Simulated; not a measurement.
**WS2: a line through a two-coordinate scan**

Aim: follow the energy of WS₂ (P-3m1, No. 164; 6 atoms in the cell) along one coordinate, equal engineering shear yz, xz and xy, with the other held at equal normal strain along x, y and z = −5.0 %.

Method: DFT PBEsol, scalar-relativistic, plane waves, PAW.

1 further run of the same task is left out (set aside as unsound or not needed). Runs told in other sessions of the task aren't counted.

## 1. The starting structure

The structure is trigonal, space group P-3m1 (No. 164). Conventional cell: a = 3.146 Å, b = 3.146 Å, c = 23.571 Å, α = 90.00°, β = 90.00°, γ = 120.00°. Around W (site symmetry 3m) lie 6 S at 2.40 Å. Around S (site symmetry 3m) lie 3 W at 2.40 Å.

As a file:

```cif
data_structure
_symmetry_space_group_name_H-M 'P 1'
_symmetry_Int_Tables_number 1
_cell_length_a 3.1461
_cell_length_b 3.1461
_cell_length_c 23.5710
_cell_angle_alpha 90.000
_cell_angle_beta 90.000
_cell_angle_gamma 120.000
_cell_volume 202.04
loop_
_atom_site_label
_atom_site_type_symbol
_atom_site_fract_x
_atom_site_fract_y
_atom_site_fract_z
_atom_site_occupancy
W1 W 0.33333 0.66667 0.63457 1
W2 W 0.66667 0.33333 0.36543 1
S1 S 0.33333 0.66667 0.29897 1
S2 S 0.66667 0.33333 0.56805 1
S3 S 0.33333 0.66667 0.43195 1
S4 S 0.66667 0.33333 0.70103 1
```

It goes back to an entry of the Materials Project, which need not be the stable form.

It is the result of an earlier relaxation at this level (volume 33.67 Å³/atom; gap on the mesh: 1.53 eV).

## 2. What is varied

The energy is mapped over two homogeneous strains (x along [1 0 0], y along [1 2 0], z along [0 0 1] of the conventional cell).

First coordinate, equal engineering shear yz, xz and xy: 5 values from −11.0 %. Second coordinate, equal normal strain along x, y and z: 5 values from −5.0 %.

Nothing else is relaxed (fractional coordinates fixed). Energies count from the relaxed crystal. Points are written as (first, second).

## 3. The run at (−11.0 %, −5.0 %)

input.yaml

```yaml
crystal:
  lattice:
    - [2.9887617869, -0.1730335772, -0.1730335771]
    - [-1.6442323669, 2.6748604219, -0.0633346849]
    - [-1.296403015, -1.296403015, 22.3924157133]
  atoms:
    - { symbol: W, position: [0.3333333333, 0.6666666667, 0.6345659624] }
    - { symbol: W, position: [0.6666666667, 0.3333333333, 0.3654340376] }
    - { symbol: S, position: [0.3333333333, 0.6666666667, 0.2989660749] }
    - { symbol: S, position: [0.6666666667, 0.3333333333, 0.5680485953] }
    - { symbol: S, position: [0.3333333333, 0.6666666667, 0.4319514047] }
    - { symbol: S, position: [0.6666666667, 0.3333333333, 0.7010339251] }
basis:
  ecutwfc: 420
kpoints:
  mp_grid: { grid: [12, 12, 2] }
hamiltonian:
  xc: pbesol
  pseudopotentials: { kind: paw, paw: { folder: soft_1 } }
scf:
  occupations: { method: gaussian, width: 0.05 }
output:
  forces: true
  stress: true
  eigenvalues: true
```

Started as:

```console
dft run input.yaml --threads 2 --pin off --max-ram 4096MiB --backend cpu --events-out ev --progress --plain --runs-dir out
```

Log, cut to the lines that bear on the results:

```text
Warning: <dir> the record states the generating functional pbe (its physics header spells it `PBE`), which answers neither for hamiltonian.xc's functional nor for the pbesol family's — results may be inconsistent (PPs are generated against a specific XC)
[...]
Warning: RAYON_NUM_THREADS=2 ignored (pool sized by the plan → 2); use --threads N
[...]
Pseudopotentials: kind: paw
Pseudopotential: W, paw, valence charge 14, recommended cutoff 420 eV (normal), <dir>
Pseudopotential: S, paw, valence charge 6, recommended cutoff 420 eV (normal), <dir>
Functional definition: PBEsol
[...]
Crystal: 6 atoms, lattice volume = 171.417 Å³
Basis set: ecut = 420 eV, 3321 PW (Γ), exchange–correlation on 48×48×320 points (8 copies of the dense FFT grid, shifted against one another)
Bands: 32, of which v1, the nominal top of the filled ones, is band 26 counted from 1 (25 counted from 0)
Symmetry: 2 space group operations
Space group: P-1 (ITA 2), of the structure as read, at distance tolerance 5.6e-5 Å
k-points: 148 of 288
[...]
SCF iter   1: F=—  HF=-24056.963852 eV  |F-HF|=—  |Δ(HF+E_count)|=         —  Δρ=3.98e-2  dr2=4.06e0  ethr=3.10e-3  ⟨swp⟩=11.7  Hψ=32016  notcnv=0
[...]
SCF iter  11: F=-24055.649726 eV  HF=-24055.649726 eV  |F-HF|=5.02e-9  |Δ(HF+E_count)|=   1.43e-8  Δρ=1.53e-6  dr2=6.25e-9  ethr=1.92e-10  ⟨swp⟩=14.8  Hψ=25497  notcnv=0
[...]
SCF converged after 11 iterations
Free energy (F): -24055.649726 eV
[...]
E sigma→0 (E₀):  -24055.649726 eV
Fermi energy:    5.865887 eV
[...]
--- Forces (eV/Å), atoms counted from 1 ---
  atom   1  W      4.11289969     0.39769280     1.95213106
  atom   2  W     -4.11289969    -0.39769280    -1.95213106
  atom   3  S     -1.36722942    -3.13024258    -4.01618286
  atom   4  S     -5.46047612    -3.45326407    -5.84300110
  atom   5  S      5.46047612     3.45326407     5.84300110
  atom   6  S      1.36722942     3.13024258     4.01618286
[...]
--- Stress (GPa, compression-positive) ---
       24.914014      10.612198      16.799256
       10.612198      25.302682      16.404340
       16.799256      16.404340      25.908102
  P = ⅓ Tr σ = 25.3749 GPa (253.749 kbar)
--- Band table (eV; the first three rows and the last of 148) ---
[...]
```

Wall time 55 s (2 threads of Arm Neoverse N1, shared host); peak memory 0.8 GiB.

Energy on the map's scale: 753 meV/atom.

## 4. The run at (−5.5 %, −5.0 %)

Edit input.yaml of step 3 so:

```diff
@@ -2,5 +2,5 @@
   lattice:
-    - [2.9887617869, -0.1730335772, -0.1730335771]
-    - [-1.6442323669, 2.6748604219, -0.0633346849]
-    - [-1.296403015, -1.296403015, 22.3924157133]
+    - [2.9887617869, -0.0865167886, -0.0865167886]
+    - [-1.5693066302, 2.6316020276, -0.0316673425]
+    - [-0.6482015075, -0.6482015075, 22.3924157133]
   atoms:
```

Started as:

```console
dft run input.yaml --threads 2 --pin off --max-ram 4096MiB --backend cpu --events-out ev --progress --plain --runs-dir out
```

Log, cut to the lines that bear on the results:

```text
Warning: <dir> the record states the generating functional pbe (its physics header spells it `PBE`), which answers neither for hamiltonian.xc's functional nor for the pbesol family's — results may be inconsistent (PPs are generated against a specific XC)
[...]
Warning: RAYON_NUM_THREADS=2 ignored (pool sized by the plan → 2); use --threads N
[...]
[... 4 set-up lines as earlier in the session ...]
[...]
Crystal: 6 atoms, lattice volume = 172.783 Å³
Basis set: ecut = 420 eV, 3325 PW (Γ), exchange–correlation on 40×48×300 points (8 copies of the dense FFT grid, shifted against one another)
Bands: 32, of which v1, the nominal top of the filled ones, is band 26 counted from 1 (25 counted from 0)
[... 2 set-up lines as earlier in the session ...]
k-points: 148 of 288
[...]
SCF iter   1: F=—  HF=-24059.126653 eV  |F-HF|=—  |Δ(HF+E_count)|=         —  Δρ=3.71e-2  dr2=3.62e0  ethr=3.10e-3  ⟨swp⟩=11.8  Hψ=32300  notcnv=0
[...]
SCF iter  10: F=-24057.959143 eV  HF=-24057.959143 eV  |F-HF|=7.17e-9  |Δ(HF+E_count)|=   6.91e-8  Δρ=3.70e-6  dr2=1.60e-8  ethr=1.92e-10  ⟨swp⟩=14.7  Hψ=27489  notcnv=0
[...]
SCF converged after 10 iterations
Free energy (F): -24057.959143 eV
[...]
E sigma→0 (E₀):  -24057.959143 eV
Fermi energy:    5.671595 eV
[...]
--- Forces (eV/Å), atoms counted from 1 ---
  atom   1  W      1.44901012     0.08924869     0.44023007
  atom   2  W     -1.44901012    -0.08924869    -0.44023007
  atom   3  S     -0.83581863    -1.50808765    -3.67350470
  atom   4  S     -2.25787998    -1.55479592    -4.02586705
  atom   5  S      2.25787998     1.55479592     4.02586705
  atom   6  S      0.83581863     1.50808765     3.67350470
[...]
--- Stress (GPa, compression-positive) ---
       20.065945       5.185928       7.926889
        5.185928      20.309671       7.920301
        7.926888       7.920301      21.241872
  P = ⅓ Tr σ = 20.5392 GPa (205.392 kbar)
--- Band table (eV; the first three rows and the last of 148) ---
[...]
```

Wall time 54 s (2 threads of Arm Neoverse N1, shared host); peak memory 0.78 GiB.

On the map this point reads 368 meV/atom.

## 5. Point (0.0 %, −5.0 %)

Edit input.yaml of step 4 so:

```diff
@@ -2,5 +2,5 @@
   lattice:
-    - [2.9887617869, -0.0865167886, -0.0865167886]
-    - [-1.5693066302, 2.6316020276, -0.0316673425]
-    - [-0.6482015075, -0.6482015075, 22.3924157133]
+    - [2.9887617869, 0.0, 0.0]
+    - [-1.4943808934, 2.5883436334, 0.0]
+    - [0.0, 0.0, 22.3924157133]
   atoms:
```

Started as:

```console
dft run input.yaml --threads 2 --pin off --max-ram 4096MiB --backend cpu --events-out ev --progress --plain --runs-dir out
```

Log, cut to the lines that bear on the results:

```text
Warning: <dir> the record states the generating functional pbe (its physics header spells it `PBE`), which answers neither for hamiltonian.xc's functional nor for the pbesol family's — results may be inconsistent (PPs are generated against a specific XC)
[...]
Warning: RAYON_NUM_THREADS=2 ignored (pool sized by the plan → 2); use --threads N
[...]
[... 4 set-up lines as earlier in the session ...]
[...]
Crystal: 6 atoms, lattice volume = 173.226 Å³
Basis set: ecut = 420 eV, 3291 PW (Γ), exchange–correlation on 40×40×300 points (8 copies of the dense FFT grid, shifted against one another)
Bands: 32, of which v1, the nominal top of the filled ones, is band 26 counted from 1 (25 counted from 0)
Symmetry: 12 space group operations
Space group: P-3m1 (ITA 164), of the structure as read, at distance tolerance 5.6e-5 Å
k-points: 38 of 288
[...]
SCF iter   1: F=—  HF=-24059.797600 eV  |F-HF|=—  |Δ(HF+E_count)|=         —  Δρ=3.62e-2  dr2=3.50e0  ethr=3.10e-3  ⟨swp⟩=11.4  Hψ=8134  notcnv=0
[...]
SCF iter  11: F=-24058.674282 eV  HF=-24058.674282 eV  |F-HF|=8.43e-9  |Δ(HF+E_count)|=   2.04e-7  Δρ=2.01e-6  dr2=1.04e-8  ethr=1.92e-10  ⟨swp⟩=12.7  Hψ=7907  notcnv=0
[...]
SCF converged after 11 iterations
Free energy (F): -24058.674282 eV
[...]
E sigma→0 (E₀):  -24058.674282 eV
Fermi energy:    5.616551 eV
[...]
--- Forces (eV/Å), atoms counted from 1 ---
  atom   1  W      0.00000000    -0.00000000     0.00877423
  atom   2  W     -0.00000000     0.00000000    -0.00877423
  atom   3  S      0.00000000    -0.00000000    -3.54999305
  atom   4  S     -0.00000000     0.00000000    -3.48915918
  atom   5  S      0.00000000    -0.00000000     3.48915918
  atom   6  S     -0.00000000     0.00000000     3.54999305
[...]
--- Stress (GPa, compression-positive) ---
       18.608966       0.000000      -0.000000
        0.000000      18.608966       0.000000
       -0.000000       0.000000      19.775431
  P = ⅓ Tr σ = 18.9978 GPa (189.978 kbar)
--- Band table (eV; the first three rows and the last of 38) ---
[...]
```

It took 18 s on 2 threads of Arm Neoverse N1, shared host; peak memory 0.48 GiB.

That is 249 meV/atom from the zero.

(Part 1 of 2 ends here.)
